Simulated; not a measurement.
# ZrOs: single points about a listed cell, part 2 of 2

How do energy, forces, pressure and gap of ZrOs change under further strains and shifts, swapped elements, distortions that keep the symmetry? Each case is one self-consistent run.

DFT PBEsol, scalar-relativistic, plane waves, PAW.

### Step 6. A change within the space group

Against the listed cell: strain xx, yy, zz, yz, xz, xy = -1.9, -1.9, -1.9, +0.0, +0.0, +0.0 %.

File input.yaml:

```yaml
crystal:
  lattice:
    - [3.20025251, 0.0, 0.0]
    - [0.0, 3.20025251, 0.0]
    - [0.0, 0.0, 3.20025251]
  atoms:
    - { symbol: Zr, position: [0.5, 0.5, 0.5] }
    - { symbol: Os, position: [0.0, 0.0, 0.0] }
basis:
  ecutwfc: 420
kpoints:
  mp_grid: { grid: [14, 14, 14] }
hamiltonian:
  xc: pbesol
scf:
  occupations: { method: gaussian, width: 0.1 }
output:
  forces: true
  stress: true
  eigenvalues: true
```

The run is started by

```sh
> dft run input.yaml --threads 1 --pin off --max-ram 1331MiB --backend cpu --events-out ev --progress --plain --runs-dir out
```

The log of the run, cut to the lines that bear on the results:

```text
Warning: RAYON_NUM_THREADS=1 ignored (pool sized by the plan → 1); use --threads N
[...]
Pseudopotentials: kind: paw
Pseudopotential: Zr, paw, valence charge 12, recommended cutoff 420 eV (normal), Zr.paw
Pseudopotential: Os, paw, valence charge 16, recommended cutoff 420 eV (normal), Os.paw
Functional definition: PBEsol
[...]
Crystal: 2 atoms, lattice volume = 32.776 Å³
Basis set: ecut = 420 eV, 619 PW (Γ), exchange–correlation on 48×48×48 points (8 copies of the dense FFT grid, shifted against one another)
Bands: 18, of which v1, the nominal top of the filled ones, is band 14 counted from 1 (13 counted from 0)
Symmetry: 48 space group operations
Space group: Pm-3m (ITA 221), of the structure as read, at distance tolerance 3.2e-5 Å
k-points: 120 of 2744
[...]
SCF iter   1: F=—  HF=-15380.700106 eV  |F-HF|=—  |Δ(HF+E_count)|=         —  Δρ=3.26e-3  dr2=1.01e-3  ethr=1.77e-3  ⟨swp⟩=4.1  Hψ=8703  notcnv=0
[...]
SCF iter   6: F=-15380.700767 eV  HF=-15380.700767 eV  |F-HF|=1.75e-10  |Δ(HF+E_count)|=   1.44e-9  Δρ=8.71e-7  dr2=2.29e-10  ethr=1.12e-11  ⟨swp⟩=1.4  Hψ=6481  notcnv=0
[...]
SCF converged after 6 iterations
Free energy (F): -15380.700767 eV
[...]
E sigma→0 (E₀):  -15380.699527 eV
Entropy (-TS):   -0.002479 eV (-1.240 meV/atom)
Fermi energy:    21.015127 eV
[...]
--- Forces (eV/Å), atoms counted from 1 ---
  atom   1  Zr     0.00000000    -0.00000000     0.00000000
  atom   2  Os    -0.00000000     0.00000000     0.00000000
[...]
--- Stress (GPa, compression-positive) ---
       10.854317       0.000000       0.000000
        0.000000      10.854317       0.000000
        0.000000       0.000000      10.854317
  P = ⅓ Tr σ = 10.8543 GPa (108.543 kbar)
--- Band table (eV; the first three rows and the last of 120) ---
  k-point 0: bands = ["-64.8527", "-27.4031", "-24.2677", "-24.2677", "-24.2677", "-5.2807", "-5.2807", "-5.2807", "12.8607", "15.4506", "15.4506", "19.3864", "19.3864", "19.3864", "23.3471", "23.3471", "26.6854", "26.6854"]
[...]
```

Wall time 4.7 s (1 thread of an Arm CPU, shared host); peak memory 0.35 GiB.

### Step 7. Substitution of an element, cell strained: Os → Ru, first probe

The change: Ru takes all sites of Os, and lengths are scaled by 1.004 as a first guess of the size; strain xx, yy, zz, yz, xz, xy = -1.3, -1.3, -1.3, +0.0, +0.0, +0.0 %.

File input.yaml:

```yaml
crystal:
  lattice:
    - [3.2318772196, 0.0, 0.0]
    - [0.0, 3.2318772196, 0.0]
    - [0.0, 0.0, 3.2318772196]
  atoms:
    - { symbol: Zr, position: [0.5, 0.5, 0.5] }
    - { symbol: Ru, position: [0.0, 0.0, 0.0] }
basis:
  ecutwfc: 420
kpoints:
  mp_grid: { grid: [6, 6, 6] }
hamiltonian:
  xc: pbesol
scf:
  occupations: { method: gaussian, width: 0.1 }
output:
  forces: true
  stress: true
  eigenvalues: true
```

The run is started by

```sh
> dft run input.yaml --threads 1 --pin off --max-ram 1331MiB --backend cpu --events-out ev --progress --plain --runs-dir out
```

The log of the run, cut to the lines that bear on the results:

```text
[...]
SCF converged after 6 iterations
Free energy (F): -9946.361329 eV
[...]
E sigma→0 (E₀):  -9946.358165 eV
Entropy (-TS):   -0.006327 eV (-3.164 meV/atom)
Fermi energy:    19.320350 eV
[...]
--- Forces (eV/Å), atoms counted from 1 ---
  atom   1  Zr     0.00000000     0.00000000    -0.00000000
  atom   2  Ru    -0.00000000    -0.00000000     0.00000000
[...]
--- Stress (GPa, compression-positive) ---
       -0.263635      -0.000000       0.000000
        0.000000      -0.263635       0.000000
        0.000000      -0.000000      -0.263635
  P = ⅓ Tr σ = -0.2636 GPa (-2.636 kbar)
--- Band table (eV; the first three rows and the last of 20) ---
  k-point 0: bands = ["-53.2931", "-29.4781", "-23.3068", "-23.3068", "-23.3068", "-7.3385", "-7.3385", "-7.3385", "12.3652", "14.2344", "14.2344", "17.5479", "17.5479", "17.5479", "21.0265", "21.0265", "24.2027", "24.2027"]
[...]
```

Run time: 1.6 s. Hardware: 1 thread of an Arm CPU, shared host; peak memory 0.28 GiB.

### Step 8. One element swapped, cell strained: Os → Ru

Changes to input.yaml since step 7:

```diff
@@ -11,3 +11,3 @@
 kpoints:
-  mp_grid: { grid: [6, 6, 6] }
+  mp_grid: { grid: [14, 14, 14] }
 hamiltonian:
```

The run is started by

```sh
> dft run input.yaml --threads 1 --pin off --max-ram 1331MiB --backend cpu --events-out ev --progress --plain --runs-dir out
```

The log of the run, cut to the lines that bear on the results:

```text
Warning: RAYON_NUM_THREADS=1 ignored (pool sized by the plan → 1); use --threads N
[...]
Pseudopotentials: kind: paw
Pseudopotential: Zr, paw, valence charge 12, recommended cutoff 420 eV (normal), Zr.paw
Pseudopotential: Ru, paw, valence charge 16, recommended cutoff 420 eV (normal), Ru.paw
Functional definition: PBEsol
[...]
Crystal: 2 atoms, lattice volume = 33.757 Å³
Basis set: ecut = 420 eV, 691 PW (Γ), exchange–correlation on 48×48×48 points (8 copies of the dense FFT grid, shifted against one another)
Bands: 18, of which v1, the nominal top of the filled ones, is band 14 counted from 1 (13 counted from 0)
Symmetry: 48 space group operations
Space group: Pm-3m (ITA 221), of the structure as read, at distance tolerance 3.2e-5 Å
k-points: 120 of 2744
[...]
SCF iter   1: F=—  HF=-9946.416709 eV  |F-HF|=—  |Δ(HF+E_count)|=         —  Δρ=6.74e-3  dr2=1.97e-2  ethr=1.77e-3  ⟨swp⟩=4.8  Hψ=8723  notcnv=0
[...]
SCF iter   6: F=-9946.414602 eV  HF=-9946.414602 eV  |F-HF|=1.05e-9  |Δ(HF+E_count)|=   5.64e-9  Δρ=2.17e-6  dr2=1.48e-9  ethr=2.05e-10  ⟨swp⟩=2.1  Hψ=7210  notcnv=0
[...]
SCF converged after 6 iterations
Free energy (F): -9946.414602 eV
[...]
E sigma→0 (E₀):  -9946.412912 eV
Entropy (-TS):   -0.003382 eV (-1.691 meV/atom)
Fermi energy:    19.191484 eV
[...]
--- Forces (eV/Å), atoms counted from 1 ---
  atom   1  Zr     0.00000000     0.00000000     0.00000000
  atom   2  Ru    -0.00000000     0.00000000     0.00000000
[...]
--- Stress (GPa, compression-positive) ---
        0.007806      -0.000000       0.000000
       -0.000000       0.007806       0.000000
        0.000000       0.000000       0.007806
  P = ⅓ Tr σ = 0.0078 GPa (0.078 kbar)
--- Band table (eV; the first three rows and the last of 120) ---
  k-point 0: bands = ["-53.3146", "-29.5037", "-23.3256", "-23.3256", "-23.3256", "-7.3619", "-7.3619", "-7.3619", "12.3653", "14.2292", "14.2292", "17.5380", "17.5380", "17.5380", "21.0128", "21.0128", "24.1858", "24.1858"]
[...]
```

Run time: 5.8 s. Hardware: 1 thread of an Arm CPU, shared host; peak memory 0.35 GiB.

### Step 9. A change within the space group

What differs from the listed cell: strain xx, yy, zz, yz, xz, xy = -3.6, -3.6, -3.6, +0.0, +0.0, +0.0 %.

File input.yaml:

```yaml
crystal:
  lattice:
    - [3.14406365, 0.0, 0.0]
    - [0.0, 3.14406365, 0.0]
    - [0.0, 0.0, 3.14406365]
  atoms:
    - { symbol: Zr, position: [0.5, 0.5, 0.5] }
    - { symbol: Os, position: [0.0, 0.0, 0.0] }
basis:
  ecutwfc: 420
kpoints:
  mp_grid: { grid: [14, 14, 14] }
hamiltonian:
  xc: pbesol
scf:
  occupations: { method: gaussian, width: 0.1 }
output:
  forces: true
  stress: true
  eigenvalues: true
```

The run is started by

```sh
> dft run input.yaml --threads 1 --pin off --max-ram 1331MiB --backend cpu --events-out ev --progress --plain --runs-dir out
```

The log of the run, cut to the lines that bear on the results:

```text
Warning: RAYON_NUM_THREADS=1 ignored (pool sized by the plan → 1); use --threads N
[...]
Pseudopotentials: kind: paw
Pseudopotential: Zr, paw, valence charge 12, recommended cutoff 420 eV (normal), Zr.paw
Pseudopotential: Os, paw, valence charge 16, recommended cutoff 420 eV (normal), Os.paw
Functional definition: PBEsol
[...]
Crystal: 2 atoms, lattice volume = 31.079 Å³
Basis set: ecut = 420 eV, 619 PW (Γ), exchange–correlation on 48×48×48 points (8 copies of the dense FFT grid, shifted against one another)
Bands: 18, of which v1, the nominal top of the filled ones, is band 14 counted from 1 (13 counted from 0)
Symmetry: 48 space group operations
Space group: Pm-3m (ITA 221), of the structure as read, at distance tolerance 3.1e-5 Å
k-points: 120 of 2744
[...]
SCF iter   1: F=—  HF=-15380.505494 eV  |F-HF|=—  |Δ(HF+E_count)|=         —  Δρ=3.16e-3  dr2=1.52e-3  ethr=1.77e-3  ⟨swp⟩=4.2  Hψ=8727  notcnv=0
[...]
SCF iter   6: F=-15380.505948 eV  HF=-15380.505948 eV  |F-HF|=5.46e-12  |Δ(HF+E_count)|=  7.29e-10  Δρ=5.93e-7  dr2=3.52e-11  ethr=9.79e-12  ⟨swp⟩=1.7  Hψ=6326  notcnv=0
[...]
SCF converged after 6 iterations
Free energy (F): -15380.505948 eV
[...]
E sigma→0 (E₀):  -15380.504328 eV
Entropy (-TS):   -0.003240 eV (-1.620 meV/atom)
Fermi energy:    22.333458 eV
[...]
--- Forces (eV/Å), atoms counted from 1 ---
  atom   1  Zr     0.00000000     0.00000000    -0.00000000
  atom   2  Os    -0.00000000    -0.00000000    -0.00000000
[...]
--- Stress (GPa, compression-positive) ---
       26.595655       0.000000       0.000000
        0.000000      26.595655       0.000000
       -0.000000       0.000000      26.595655
  P = ⅓ Tr σ = 26.5957 GPa (265.957 kbar)
--- Band table (eV; the first three rows and the last of 120) ---
  k-point 0: bands = ["-63.5711", "-25.9754", "-23.0074", "-23.0074", "-23.0074", "-3.8369", "-3.8369", "-3.8369", "13.9761", "16.3372", "16.3372", "20.5801", "20.5801", "20.5801", "24.7710", "24.7710", "28.3652", "28.3652"]
[...]
```

It took 4.3 s on 1 thread of an Arm CPU, shared host; peak memory 0.35 GiB.

### Step 10. Summary of results

The summary covers parts 1 to 2.

| step | case | energy (meV/atom) | pressure (GPa) | largest force (eV/Å) | gap on the mesh (eV) |
| --- | --- | --- | --- | --- | --- |
| 2 | a distortion of lower symmetry | +0.0 | -14.0 | 0.00 | 0.00 |
| 4 | substitution of an element, cell strained: Os → Pt | n/a | 52.1 | 0.00 | 0.00 |
| 5 | a distortion of lower symmetry | +270.0 | -22.4 | 0.74 | 0.00 |
| 6 | a change within the space group | -57.6* | 10.9 | 0.00 | 0.00 |
| 8 | one element swapped, cell strained: Os → Ru | n/a | 0.0 | 0.00 | 0.00 |
| 9 | a change within the space group | +40.0* | 26.6 | 0.00 | 0.00 |

Energies are counted from step 2, with the smearing taken to zero; a star marks another k mesh, which can shift energies by itself, so starred rows don't rank against the others. Other atoms or functionals have another zero of energy (n/a). A gap of 0.00 means none on the mesh at this level.

**Reading.** Among the distorted cells of the listed formula and level the largest force, 0.74 eV/Å, comes in step 5, shared by 2 atoms. The pressure is 26.6 GPa in the smallest cell and -22.4 GPa in the largest; between them shape and moved atoms count too. The distorted cells of the listed formula and level show no gap on the mesh. Spin-orbit coupling is left out for Os, Pt.
